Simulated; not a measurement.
# InGaAs2: scans of the energy surface

This session takes InGaAs2 and sets out to compute the harmonic modes and freeze in mode 4 at growing amplitude.

Computed with an electronic-structure code (DFT r2SCAN, scalar-relativistic, plane waves, PAW, unless a step's input says otherwise).

## Step 1: The system as given

It takes space group P-4m2 (No. 115, tetragonal). The conventional cell has a = 4.225 Å, b = 4.225 Å, c = 5.962 Å, α = 90.00°, β = 90.00°, γ = 90.00°. Around In (site symmetry -4m2) lie 4 As at 2.65 Å. Ga (site symmetry -4m2) is surrounded by 4 As at 2.52 Å. Around As (site symmetry 2mm) lie 2 Ga at 2.52 Å and 2 In at 2.65 Å.

Coordinates:

```
CELL_PARAMETERS angstrom
4.22500 0.00000 0.00000
0.00000 4.22500 0.00000
0.00000 0.00000 5.96215
ATOMIC_POSITIONS crystal
In 0.00000 0.00000 0.50000
Ga 0.50000 0.50000 0.00000
As 0.50000 0.00000 0.76848
As 0.00000 0.50000 0.23153
```

It goes back to an entry of the Materials Project, which need not be the stable form.

The cell is taken as given, not relaxed at this level.

## Step 2: Zero of energy

The reference gives a free energy of -19132.8042 eV, pressure -2.37 GPa, largest force 0.057 eV/Å and gap on the mesh 0.06 eV. It was computed beforehand with the settings of the runs below.

## Step 3: Zone-centre phonons by finite displacements

File input.yaml:

```yaml
crystal:
  lattice:
    - [4.2250012014, 0.0, 0.0]
    - [0.0, 4.2250012014, 0.0]
    - [0.0, 0.0, 5.962148]
  atoms:
    - { symbol: In, position: [0.0, 0.0, 0.5] }
    - { symbol: Ga, position: [0.5, 0.5, 0.0] }
    - { symbol: As, position: [0.5, 0.0, 0.768475] }
    - { symbol: As, position: [0.0, 0.5, 0.231525] }
basis:
  ecutwfc: 500
kpoints:
  mp_grid: { grid: [8, 8, 6] }
hamiltonian:
  xc: r2scan
scf:
  occupations: { method: gaussian, width: 0.03 }
output:
  eigenvalues: true
phonons:
  method: fd
  supercell: [1, 1, 1]
  amplitude: 0.02
  eigenvectors: true
  dielectric: false
```

On the command line:

```
$ dft run input.yaml --threads 2 --pin off --max-ram 5120MiB --backend cpu --events-out ev --progress --plain --runs-dir out
```

Standard output, shortened:

```text
Warning: RAYON_NUM_THREADS=2 ignored (pool sized by the plan → 2); use --threads N
[...]
Pseudopotentials: kind: paw
Pseudopotential: In, paw, valence charge 13, recommended cutoff 500 eV (meta_gga), In.paw
Pseudopotential: Ga, paw, valence charge 13, recommended cutoff 500 eV (meta_gga), Ga.paw
Pseudopotential: As, paw, valence charge 15, recommended cutoff 500 eV (meta_gga), As.paw
Functional definition: r2SCAN
[...]
Crystal: 4 atoms, lattice volume = 106.428 Å³
Basis set: ecut = 500 eV, 2725 PW (Γ), exchange–correlation on 160×160×225 points (125 copies of the dense FFT grid, shifted against one another)
Bands: 34, of which v1, the nominal top of the filled ones, is band 28 counted from 1 (27 counted from 0)
Symmetry: 8 space group operations
k-points: 60 of 384 (time reversal used)
[...]
SCF iter   1: F=—  HF=-19132.792817 eV  |F-HF|=—  |Δ(HF+E_count)|=         —  Δρ=6.88e-3  dr2=2.21e-2  dr2_τ=1.07e-2  ethr=1.77e-3  ⟨swp⟩=6.4  Hψ=8327  notcnv=0
[...]
Symmetry: 1 space group operations
[...]
the harmonic batch is solved at displacements of 0.005 Å and a dr2 threshold of 2.5e-10 eV too, to whose constants those of the typed 0.02 Å and 1.0e-9 eV are held (scf.occupations.method, Limitations)
[...]
SCF iter   7: F=-19132.804324 eV  HF=-19132.804324 eV  |F-HF|=1.82e-11  |Δ(HF+E_count)|=  8.00e-11  Δρ=1.43e-7  dr2=2.06e-11  dr2_τ=7.11e-13  ethr=1.00e-12  ⟨swp⟩=4.5  Hψ=15969  notcnv=0
[...]
the harmonic batch's force constants are those of the typed 0.02 Å and are borne out by those of 0.005 Å (scf.occupations.method, Limitations); of what is allowed (1 % of a squared frequency or a pattern's product, and what the solves leave) the two part by 0.12
SCF converged after 2 iterations
Free energy (F): -19132.804232 eV
[...]
E sigma→0 (E₀):  -19132.804211 eV
Entropy (-TS):   -0.000042 eV (-0.011 meV/atom)
Fermi energy:    7.072180 eV
[...]
--- Forces (eV/Å), atoms counted from 1 ---
  atom   1  In     0.00000000     0.00000000     0.00000000
  atom   2  Ga     0.00000000     0.00000000     0.00000000
  atom   3  As     0.00000000     0.00000000     0.05685284
  atom   4  As     0.00000000     0.00000000    -0.05685284
[...]
--- Band table (eV; the first three rows and the last of 60) ---
[...]
--- Phonons: 5 displaced members + reference (amplitude 0.02 Å, Σ member SCF iterations 37) ---
  symmetry images taken by strict's conditions (phonons.symmetry_images: auto; settled by no image being taken that strict refuses)
  ASR residual: 4.105e-3 → 0.000e0 eV/Å²; symmetrization residual: 2.931e-3 eV/Å²
  largest component of a force at the reference: 5.7e-2 eV/Å
  ASR residual per site (eV/Å²): 4.11e-3 1.78e-3 1.69e-3 1.69e-3
  Γ frequencies (cm⁻¹): 0.00 0.00 0.00 67.41 67.41 186.07 197.39 209.69 209.69 221.83 221.83 229.82
  density of states and harmonic sums: on the 15×15×11 q-mesh, interpolated from the force constants of a 1×1×1 supercell (no non-analytic term)
  largest difference from the sums on the solved wave vectors: F 5.32e-1 eV, S 7.90e-4 and C_V 2.58e-4 eV/K
[...]
```

It took 8.2 min on 2 threads of Intel Xeon Platinum 8259CL at 2.50GHz (Skylake/Cascade Lake), shared host; peak memory 1.3 GiB.

The modes, lowest first (cm⁻¹, without the LO–TO term): 1: 0, 2: 0, 3: 0, 4: 67, 5: 67, 6: 186, 7: 197, 8: 210, 9: 210, 10: 222, 11: 222, 12: 230. Three modes near zero are the rigid translations.

## Step 4: The scan: freezing in a mode

Mode 4 of the phonon run on this cell, counted from the lowest, is frozen in: each atom moves by x times its row below, so x is the largest displacement.

```
atom     ux      uy     uz
 In1  0.000  -0.802  0.000
 Ga2  0.000   1.000  0.000
 As3  0.000   0.847  0.000
 As4  0.000  -0.548  0.000
```

## Step 5: Point x = -0.200 Å

File input.yaml:

```yaml
crystal:
  lattice:
    - [4.2250012014, 0.0, 0.0]
    - [0.0, 4.2250012014, 0.0]
    - [0.0, 0.0, 5.962148]
  atoms:
    - { symbol: In, position: [0.0, 0.0379867506, 0.5] }
    - { symbol: Ga, position: [0.5, 0.4526627354, 0.0] }
    - { symbol: As, position: [0.5, -0.0401080838, 0.768475] }
    - { symbol: As, position: [0.0, 0.5259457235, 0.231525] }
basis:
  ecutwfc: 500
kpoints:
  mp_grid: { grid: [8, 8, 6] }
hamiltonian:
  xc: r2scan
scf:
  occupations: { method: gaussian, width: 0.03 }
output:
  forces: true
  stress: true
  eigenvalues: true
```

On the command line:

```
$ dft run input.yaml --threads 2 --pin off --max-ram 5120MiB --backend cpu --events-out ev --progress --plain --runs-dir out
```

Standard output, shortened:

```text
Warning: RAYON_NUM_THREADS=2 ignored (pool sized by the plan → 2); use --threads N
[...]
[... 5 set-up lines as earlier in the session ...]
[...]
Crystal: 4 atoms, lattice volume = 106.428 Å³
Basis set: ecut = 500 eV, 2725 PW (Γ), exchange–correlation on 128×128×180 points (64 copies of the dense FFT grid, shifted against one another)
Bands: 34, of which v1, the nominal top of the filled ones, is band 28 counted from 1 (27 counted from 0)
Symmetry: 2 space group operations
Space group: Pm (ITA 6), of the structure as read, at distance tolerance 4.7e-5 Å
k-points: 130 of 384 (time reversal used)
[...]
SCF iter   1: F=—  HF=-19132.714852 eV  |F-HF|=—  |Δ(HF+E_count)|=         —  Δρ=6.85e-3  dr2=2.20e-2  dr2_τ=1.03e-2  ethr=1.77e-3  ⟨swp⟩=6.3  Hψ=17956  notcnv=0
[...]
SCF iter   7: F=-19132.725458 eV  HF=-19132.725458 eV  |F-HF|=4.59e-8  |Δ(HF+E_count)|=   1.20e-6  Δρ=6.98e-6  dr2=6.53e-8  dr2_τ=7.92e-10  ethr=1.79e-10  ⟨swp⟩=6.4  Hψ=19442  notcnv=0
[...]
SCF converged after 7 iterations
Free energy (F): -19132.725458 eV
[...]
E sigma→0 (E₀):  -19132.725451 eV
Entropy (-TS):   -0.000014 eV (-0.004 meV/atom)
Fermi energy:    7.157174 eV
[...]
--- Forces (eV/Å), atoms counted from 1 ---
  atom   1  In     0.00000000    -0.33630727     0.17778589
  atom   2  Ga     0.00000000     0.25113367     0.12169452
  atom   3  As     0.00000000     0.25107284    -0.08779034
  atom   4  As     0.00000000    -0.16589776    -0.21168893
[...]
--- Stress (GPa, compression-positive) ---
       -3.066960       0.000000       0.000000
        0.000000      -2.603818      -0.533949
        0.000000      -0.533948      -2.218831
  P = ⅓ Tr σ = -2.6299 GPa (-26.299 kbar)
--- Band table (eV; the first three rows and the last of 130) ---
[...]
```

It took 40 s on 2 threads of Intel Xeon Platinum 8259CL at 2.50GHz (Skylake/Cascade Lake), shared host; peak memory 0.88 GiB.

## Step 6: Point x = 0.150 Å

File input.yaml:

```yaml
crystal:
  lattice:
    - [4.2250012014, 0.0, 0.0]
    - [0.0, 4.2250012014, 0.0]
    - [0.0, 0.0, 5.962148]
  atoms:
    - { symbol: In, position: [0.0, -0.0284900629, 0.5] }
    - { symbol: Ga, position: [0.5, 0.5355029485, 0.0] }
    - { symbol: As, position: [0.5, 0.0300810628, 0.768475] }
    - { symbol: As, position: [0.0, 0.4805407074, 0.231525] }
basis:
  ecutwfc: 500
kpoints:
  mp_grid: { grid: [8, 8, 6] }
hamiltonian:
  xc: r2scan
scf:
  occupations: { method: gaussian, width: 0.03 }
output:
  forces: true
  stress: true
  eigenvalues: true
```

On the command line:

```
$ dft run input.yaml --threads 2 --pin off --max-ram 5120MiB --backend cpu --events-out ev --progress --plain --runs-dir out
```

Standard output, shortened:

```text
Warning: RAYON_NUM_THREADS=2 ignored (pool sized by the plan → 2); use --threads N
[...]
[... 5 set-up lines as earlier in the session ...]
[...]
Crystal: 4 atoms, lattice volume = 106.428 Å³
Basis set: ecut = 500 eV, 2725 PW (Γ), exchange–correlation on 128×128×180 points (64 copies of the dense FFT grid, shifted against one another)
Bands: 34, of which v1, the nominal top of the filled ones, is band 28 counted from 1 (27 counted from 0)
[... 2 set-up lines as earlier in the session ...]
k-points: 130 of 384 (time reversal used)
[...]
SCF iter   1: F=—  HF=-19132.749904 eV  |F-HF|=—  |Δ(HF+E_count)|=         —  Δρ=6.86e-3  dr2=2.19e-2  dr2_τ=1.04e-2  ethr=1.77e-3  ⟨swp⟩=6.4  Hψ=18054  notcnv=0
[...]
SCF iter   7: F=-19132.760873 eV  HF=-19132.760873 eV  |F-HF|=4.86e-8  |Δ(HF+E_count)|=   1.17e-6  Δρ=7.20e-6  dr2=6.41e-8  dr2_τ=8.45e-10  ethr=1.79e-10  ⟨swp⟩=6.4  Hψ=19696  notcnv=0
[...]
SCF converged after 7 iterations
Free energy (F): -19132.760873 eV
[...]
E sigma→0 (E₀):  -19132.760869 eV
Entropy (-TS):   -0.000008 eV (-0.002 meV/atom)
Fermi energy:    7.129145 eV
[...]
--- Forces (eV/Å), atoms counted from 1 ---
  atom   1  In     0.00000000     0.24482321     0.10357960
  atom   2  Ga     0.00000000    -0.18262325     0.07017084
  atom   3  As     0.00000000    -0.17940057    -0.02663115
  atom   4  As     0.00000000     0.11719902    -0.14711694
[...]
--- Stress (GPa, compression-positive) ---
       -2.836142       0.000000       0.000000
        0.000000      -2.564820       0.396644
        0.000000       0.396643      -2.150365
  P = ⅓ Tr σ = -2.5171 GPa (-25.171 kbar)
--- Band table (eV; the first three rows and the last of 130) ---
[...]
```

Wall time 39 s (2 threads of Intel Xeon Platinum 8259CL at 2.50GHz (Skylake/Cascade Lake), shared host); peak memory 0.88 GiB.

## Step 7: Point x = -0.100 Å

File input.yaml:

```yaml
crystal:
  lattice:
    - [4.2250012014, 0.0, 0.0]
    - [0.0, 4.2250012014, 0.0]
    - [0.0, 0.0, 5.962148]
  atoms:
    - { symbol: In, position: [0.0, 0.0189933753, 0.5] }
    - { symbol: Ga, position: [0.5, 0.4763313677, 0.0] }
    - { symbol: As, position: [0.5, -0.0200540419, 0.768475] }
    - { symbol: As, position: [0.0, 0.5129728617, 0.231525] }
basis:
  ecutwfc: 500
kpoints:
  mp_grid: { grid: [8, 8, 6] }
hamiltonian:
  xc: r2scan
scf:
  occupations: { method: gaussian, width: 0.03 }
output:
  forces: true
  stress: true
  eigenvalues: true
```

On the command line:

```
$ dft run input.yaml --threads 2 --pin off --max-ram 5120MiB --backend cpu --events-out ev --progress --plain --runs-dir out
```

Standard output, shortened:

```text
Warning: RAYON_NUM_THREADS=2 ignored (pool sized by the plan → 2); use --threads N
[...]
[... 5 set-up lines as earlier in the session ...]
[...]
Crystal: 4 atoms, lattice volume = 106.428 Å³
Basis set: ecut = 500 eV, 2725 PW (Γ), exchange–correlation on 128×128×180 points (64 copies of the dense FFT grid, shifted against one another)
Bands: 34, of which v1, the nominal top of the filled ones, is band 28 counted from 1 (27 counted from 0)
[... 2 set-up lines as earlier in the session ...]
k-points: 130 of 384 (time reversal used)
[...]
SCF iter   1: F=—  HF=-19132.774090 eV  |F-HF|=—  |Δ(HF+E_count)|=         —  Δρ=6.87e-3  dr2=2.20e-2  dr2_τ=1.06e-2  ethr=1.77e-3  ⟨swp⟩=6.4  Hψ=18039  notcnv=0
[...]
SCF iter   7: F=-19132.785297 eV  HF=-19132.785297 eV  |F-HF|=4.80e-8  |Δ(HF+E_count)|=   1.21e-6  Δρ=7.39e-6  dr2=6.50e-8  dr2_τ=8.77e-10  ethr=1.79e-10  ⟨swp⟩=6.3  Hψ=19500  notcnv=0
[...]
SCF converged after 7 iterations
Free energy (F): -19132.785297 eV
[...]
E sigma→0 (E₀):  -19132.785293 eV
Entropy (-TS):   -0.000008 eV (-0.002 meV/atom)
Fermi energy:    7.103474 eV
[...]
--- Forces (eV/Å), atoms counted from 1 ---
  atom   1  In     0.00000000    -0.15923989     0.04800041
  atom   2  Ga     0.00000000     0.11886425     0.03194607
  atom   3  As     0.00000000     0.11454242     0.01881836
  atom   4  As     0.00000000    -0.07416716    -0.09876236
[...]
--- Stress (GPa, compression-positive) ---
       -2.662050       0.000000       0.000000
        0.000000      -2.541122      -0.259049
        0.000000      -0.259048      -2.095941
  P = ⅓ Tr σ = -2.4330 GPa (-24.330 kbar)
--- Band table (eV; the first three rows and the last of 130) ---
[...]
```

It took 38 s on 2 threads of Intel Xeon Platinum 8259CL at 2.50GHz (Skylake/Cascade Lake), shared host; peak memory 0.88 GiB.

## Step 8: At x = 0.050 Å

File input.yaml:

```yaml
crystal:
  lattice:
    - [4.2250012014, 0.0, 0.0]
    - [0.0, 4.2250012014, 0.0]
    - [0.0, 0.0, 5.962148]
  atoms:
    - { symbol: In, position: [0.0, -0.0094966876, 0.5] }
    - { symbol: Ga, position: [0.5, 0.5118343162, 0.0] }
    - { symbol: As, position: [0.5, 0.0100270209, 0.768475] }
    - { symbol: As, position: [0.0, 0.4935135691, 0.231525] }
basis:
  ecutwfc: 500
kpoints:
  mp_grid: { grid: [8, 8, 6] }
hamiltonian:
  xc: r2scan
scf:
  occupations: { method: gaussian, width: 0.03 }
output:
  forces: true
  stress: true
  eigenvalues: true
  write_density: true
  write_potential: true
  elf: true
  volumetric_format: npy
```

On the command line:

```
$ dft run input.yaml --threads 2 --pin off --max-ram 5120MiB --backend cpu --events-out ev --progress --plain --runs-dir out
```

Standard output, shortened:

```text
[...]
SCF converged after 7 iterations
Free energy (F): -19132.799536 eV
[...]
E sigma→0 (E₀):  -19132.799527 eV
Entropy (-TS):   -0.000017 eV (-0.004 meV/atom)
Fermi energy:    7.080955 eV
[...]
--- Forces (eV/Å), atoms counted from 1 ---
  atom   1  In     0.00000000     0.07798306     0.01286511
  atom   2  Ga     0.00000000    -0.05857738     0.00825747
  atom   3  As     0.00000000    -0.05487859     0.04702790
  atom   4  As     0.00000000     0.03547543    -0.06814915
[...]
--- Stress (GPa, compression-positive) ---
       -2.557130       0.000000       0.000000
        0.000000      -2.529210       0.123232
        0.000000       0.123231      -2.063459
  P = ⅓ Tr σ = -2.3833 GPa (-23.833 kbar)
--- Band table (eV; the first three rows and the last of 130) ---
[...]
```

Wall time 48 s (2 threads of Intel Xeon Platinum 8259CL at 2.50GHz (Skylake/Cascade Lake), shared host); peak memory 0.88 GiB.

Density in a lattice plane of the grid's cell (edges 4.23 and 5.96 Å, at 0.010 of the third edge), which holds In and As.

Ten even steps from ' ' (0.01 e/Å³) to '@' (28.06 e/Å³):
```
                                    
                                    
                ..::..              
              ::**%%**::            
              ::**@@**::            
              ..::--::..            
                                    
..                                  
--::..                          ..::
==--..                          ..--
--::..                          ..::
..                                  
                                    
                                    
                                    
                                    
                                    
                                    
                                    
                                    
```
Columns run along the first of these edges and rows up along the second, over one cell in 18 and 20 even steps from the bottom left corner. Atoms in the plane (fractional): In at (0.00, 0.50), As at (0.50, 0.77).

ELF in the same plane.

Ten even steps from ' ' (0.00) to '@' (0.76):
```
      ..--++##%%%%%%%%%%##++--..    
    ..--**##%%%%%%%%%%%%%%##**--..  
  ..--++##%%%%##++==++##%%%%##++--..
..::==##%%%%##==::::::==##%%%%##==::
::--++##@@@@##==::::::==##@@@@##++--
::::--**@@@@@@##==--==##@@@@@@**--::
----::--**@@@@@@######@@@@@@**--::--
..::::::--##@@@@@@%%@@@@@@##--::::::
    ..::::--**%%%%%%%%%%**--::::..  
      ::--::==++++++++++==::--::    
    ..----::::::::::::::::::----..  
..::------::::....  ....::::------::
------::::::..          ..::::::----
::::::::::..              ..::::::::
::::::::..                  ..::::::
........                      ......
                                    
                ......              
            ..::--==--::..          
        ..::==**######**==::..      
```
Columns run along the first of these edges and rows up along the second, over one cell in 18 and 20 even steps from the bottom left corner. Atoms in the plane (fractional): In at (0.00, 0.50), As at (0.50, 0.77).

Both are smooth fields of the valence electrons: close to the nuclei they are not physical.

Maxima of ELF outside the ion cores: 0.79 on the As–Ga line, 1.1 Å from As; 0.78 on the As–In line, 1.1 Å from As.

## Step 9: x = 0.175 Å

File input.yaml:

```yaml
crystal:
  lattice:
    - [4.2250012014, 0.0, 0.0]
    - [0.0, 4.2250012014, 0.0]
    - [0.0, 0.0, 5.962148]
  atoms:
    - { symbol: In, position: [0.0, -0.0332384067, 0.5] }
    - { symbol: Ga, position: [0.5, 0.5414201066, 0.0] }
    - { symbol: As, position: [0.5, 0.0350945733, 0.768475] }
    - { symbol: As, position: [0.0, 0.477297492, 0.231525] }
basis:
  ecutwfc: 500
kpoints:
  mp_grid: { grid: [8, 8, 6] }
hamiltonian:
  xc: r2scan
scf:
  occupations: { method: gaussian, width: 0.03 }
output:
  forces: true
  stress: true
  eigenvalues: true
```

On the command line:

```
$ dft run input.yaml --threads 2 --pin off --max-ram 5120MiB --backend cpu --events-out ev --progress --plain --runs-dir out
```

Standard output, shortened:

```text
Warning: RAYON_NUM_THREADS=2 ignored (pool sized by the plan → 2); use --threads N
[...]
[... 5 set-up lines as earlier in the session ...]
[...]
Crystal: 4 atoms, lattice volume = 106.428 Å³
Basis set: ecut = 500 eV, 2725 PW (Γ), exchange–correlation on 128×128×180 points (64 copies of the dense FFT grid, shifted against one another)
Bands: 34, of which v1, the nominal top of the filled ones, is band 28 counted from 1 (27 counted from 0)
[... 2 set-up lines as earlier in the session ...]
k-points: 130 of 384 (time reversal used)
[...]
SCF iter   1: F=—  HF=-19132.733793 eV  |F-HF|=—  |Δ(HF+E_count)|=         —  Δρ=6.86e-3  dr2=2.19e-2  dr2_τ=1.04e-2  ethr=1.77e-3  ⟨swp⟩=6.4  Hψ=18040  notcnv=0
[...]
SCF iter   7: F=-19132.744599 eV  HF=-19132.744599 eV  |F-HF|=4.86e-8  |Δ(HF+E_count)|=   1.16e-6  Δρ=7.11e-6  dr2=6.40e-8  dr2_τ=8.32e-10  ethr=1.79e-10  ⟨swp⟩=6.4  Hψ=19534  notcnv=0
[...]
SCF converged after 7 iterations
Free energy (F): -19132.744599 eV
[...]
E sigma→0 (E₀):  -19132.744594 eV
Entropy (-TS):   -0.000010 eV (-0.002 meV/atom)
Fermi energy:    7.142871 eV
[...]
--- Forces (eV/Å), atoms counted from 1 ---
  atom   1  In     0.00000000     0.28974248     0.13851671
  atom   2  Ga     0.00000000    -0.21621988     0.09438171
  atom   3  As     0.00000000    -0.21429661    -0.05538259
  atom   4  As     0.00000000     0.14077468    -0.17751432
[...]
--- Stress (GPa, compression-positive) ---
       -2.945301       0.000000       0.000000
        0.000000      -2.582143       0.465383
        0.000000       0.465383      -2.183354
  P = ⅓ Tr σ = -2.5703 GPa (-25.703 kbar)
--- Band table (eV; the first three rows and the last of 130) ---
[...]
```

Run time: 39 s. Hardware: 2 threads of Intel Xeon Platinum 8259CL at 2.50GHz (Skylake/Cascade Lake), shared host; peak memory 0.87 GiB.

## Step 10: At x = 0.125 Å

File input.yaml:

```yaml
crystal:
  lattice:
    - [4.2250012014, 0.0, 0.0]
    - [0.0, 4.2250012014, 0.0]
    - [0.0, 0.0, 5.962148]
  atoms:
    - { symbol: In, position: [0.0, -0.0237417191, 0.5] }
    - { symbol: Ga, position: [0.5, 0.5295857904, 0.0] }
    - { symbol: As, position: [0.5, 0.0250675524, 0.768475] }
    - { symbol: As, position: [0.0, 0.4837839228, 0.231525] }
basis:
  ecutwfc: 500
kpoints:
  mp_grid: { grid: [8, 8, 6] }
hamiltonian:
  xc: r2scan
scf:
  occupations: { method: gaussian, width: 0.03 }
output:
  forces: true
  stress: true
  eigenvalues: true
```

On the command line:

```
$ dft run input.yaml --threads 2 --pin off --max-ram 5120MiB --backend cpu --events-out ev --progress --plain --runs-dir out
```

Standard output, shortened:

```text
[...]
SCF converged after 7 iterations
Free energy (F): -19132.774403 eV
[...]
E sigma→0 (E₀):  -19132.774399 eV
Entropy (-TS):   -0.000007 eV (-0.002 meV/atom)
Fermi energy:    7.116002 eV
[...]
--- Forces (eV/Å), atoms counted from 1 ---
  atom   1  In     0.00000000     0.20138651     0.07331685
  atom   2  Ga     0.00000000    -0.15022138     0.04929658
  atom   3  As     0.00000000    -0.14621705    -0.00182226
  atom   4  As     0.00000000     0.09505219    -0.12078831
[...]
--- Stress (GPa, compression-positive) ---
       -2.741201       0.000000       0.000000
        0.000000      -2.551320       0.327814
        0.000000       0.327814      -2.120908
  P = ⅓ Tr σ = -2.4711 GPa (-24.711 kbar)
--- Band table (eV; the first three rows and the last of 130) ---
[...]
```

Wall time 39 s (2 threads of Intel Xeon Platinum 8259CL at 2.50GHz (Skylake/Cascade Lake), shared host); peak memory 0.88 GiB.

(Continued in part 2 of 2.)
